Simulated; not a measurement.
**Molecular dynamics of CsAuI4O12**

The input (input.yaml):

```yaml
crystal:
  lattice:
    - [6.88765, -2.7943, 0.0]
    - [6.88765, 2.7943, 0.0]
    - [-2.752972, 0.0, 8.022492]
  atoms:
    - { symbol: Cs, position: [0.01058277, 0.98986731, 0.0129356] }
    - { symbol: Au, position: [0.23715385, 0.76460213, 0.48249805] }
    - { symbol: I, position: [0.31468704, 0.32488135, 0.16995289] }
    - { symbol: I, position: [0.63832688, 0.71979278, 0.83203926] }
    - { symbol: I, position: [0.70206302, 0.62877997, 0.36544439] }
    - { symbol: I, position: [0.32641197, 0.33376542, 0.64567641] }
    - { symbol: O, position: [0.14629079, 0.67318364, 0.25462982] }
    - { symbol: O, position: [0.31605923, 0.89197156, 0.73095322] }
    - { symbol: O, position: [0.0769413, 0.32675659, 0.19264876] }
    - { symbol: O, position: [0.67582628, 0.91622057, 0.80528229] }
    - { symbol: O, position: [0.20714658, 0.40169514, 0.96026489] }
    - { symbol: O, position: [0.53903658, 0.87988338, 0.0439627] }
    - { symbol: O, position: [0.66499839, 0.40247212, 0.23387551] }
    - { symbol: O, position: [0.52825342, 0.38838193, 0.79062035] }
    - { symbol: O, position: [0.87956924, 0.4426201, 0.54149183] }
    - { symbol: O, position: [0.52491572, 0.15364947, 0.46990401] }
    - { symbol: O, position: [0.3817964, 0.90953105, 0.44673074] }
    - { symbol: O, position: [0.1024975, 0.63451096, 0.53363586] }
basis:
  ecutwfc: 420.0
kpoints:
  mp_grid: { grid: [2, 2, 1] }
hamiltonian:
  xc: pbe
  dispersion: d3bj
scf:
  occupations: { method: fermi_dirac, width: 0.05 }
  lower_state_search: "off"
md:
  timestep: 1
  n_steps: 150
  ensemble: nvt_langevin
  temperature: 1920.0
  initial_velocities: maxwell_boltzmann
  seed: 639981
  friction: 0.05
```

Launched with:

```bash
$ dft run input.yaml --threads 1 --pin off --max-ram 3072MiB --backend cpu --events-out ev --progress --plain --runs-dir out
```

It goes on from the last frame of an earlier run, with new velocities.

Output, in part (step lines):

```
md step     0: t =     0.00 fs  T =  1813.3 K  F+E_penalty+E_count = -55660.09626983 eV  E_kin = 4.219046 eV  (13 SCF iters)
md step     1: t =     1.00 fs  T =  1970.4 K  F+E_penalty+E_count = -55659.94378500 eV  E_kin = 4.584456 eV  (10 SCF iters)
md step     2: t =     2.00 fs  T =  2147.3 K  F+E_penalty+E_count = -55659.78813124 eV  E_kin = 4.995990 eV  (11 SCF iters)
md step     3: t =     3.00 fs  T =  2176.9 K  F+E_penalty+E_count = -55659.63167723 eV  E_kin = 5.065028 eV  (10 SCF iters)
md step     4: t =     4.00 fs  T =  1875.0 K  F+E_penalty+E_count = -55659.46502439 eV  E_kin = 4.362429 eV  (10 SCF iters)
md step     5: t =     5.00 fs  T =  1818.8 K  F+E_penalty+E_count = -55659.29976892 eV  E_kin = 4.231813 eV  (8 SCF iters)
md step     6: t =     6.00 fs  T =  1881.7 K  F+E_penalty+E_count = -55659.15906345 eV  E_kin = 4.378198 eV  (9 SCF iters)
md step     7: t =     7.00 fs  T =  1888.6 K  F+E_penalty+E_count = -55659.04501280 eV  E_kin = 4.394187 eV  (8 SCF iters)
[... lines left out ...]
md step   150: t =   150.00 fs  T =  1906.5 K  F+E_penalty+E_count = -55657.61579329 eV  E_kin = 4.435786 eV  (10 SCF iters)
```

The steps, from the saved trajectory:

```csv
time (fs),T (K),potential energy less start (eV)
0.0,1813,0.000
5.0,1819,0.797
10.0,2194,1.310
15.0,2166,1.486
20.0,2576,1.485
25.0,2557,1.956
30.0,1819,2.282
35.0,1886,1.642
40.0,2438,1.326
45.0,1340,2.037
50.0,1688,2.615
55.0,1692,2.701
60.0,1869,2.624
65.0,1428,3.008
70.0,1612,2.683
75.0,1306,2.606
80.0,1637,2.674
85.0,1589,2.483
90.0,1481,2.652
95.0,1818,2.651
100.0,2049,2.338
105.0,1744,2.436
110.0,1571,3.006
115.0,1609,3.071
120.0,1932,2.749
125.0,1952,2.412
130.0,1461,2.161
135.0,2371,1.904
140.0,2182,1.699
145.0,1899,2.368
150.0,1906,2.480
```

The run went to its last step. A run of 0.15 ps of so small a system gives no equilibrium averages. Limits of this set-up: coarse k mesh.

Mean squared displacements from the first frame to the last, about the centre of mass: Cs 0.13 Å², Au 0.07 Å², I 0.05 Å², O 0.16 Å².

Last frame:

```xyz
18
Lattice="6.8876 -2.7943 0.0000 6.8876 2.7943 0.0000 -2.7530 0.0000 8.0225" Properties=species:S:1:pos:R:3
Cs 7.116 2.923 -0.227
Au 5.358 1.464 3.899
I 4.029 0.184 1.266
I 7.321 0.194 6.508
I 8.044 -0.099 2.797
I 2.626 0.137 5.311
O 4.936 2.040 1.780
O 6.052 1.403 5.812
O 2.249 0.524 1.358
O 8.899 0.774 5.982
O 1.911 0.768 7.714
O 10.089 1.065 0.020
O 6.620 -0.624 1.804
O 4.064 -0.248 6.288
O 7.628 -1.088 4.223
O 3.112 -0.564 3.829
O 7.103 1.433 3.091
O 3.604 1.848 4.360
```

Time of the run: 17 min on 1 thread of Intel(R) Xeon(R) Platinum 8488C (Sapphire Rapids) (shared host), peak memory 0.79 GiB.
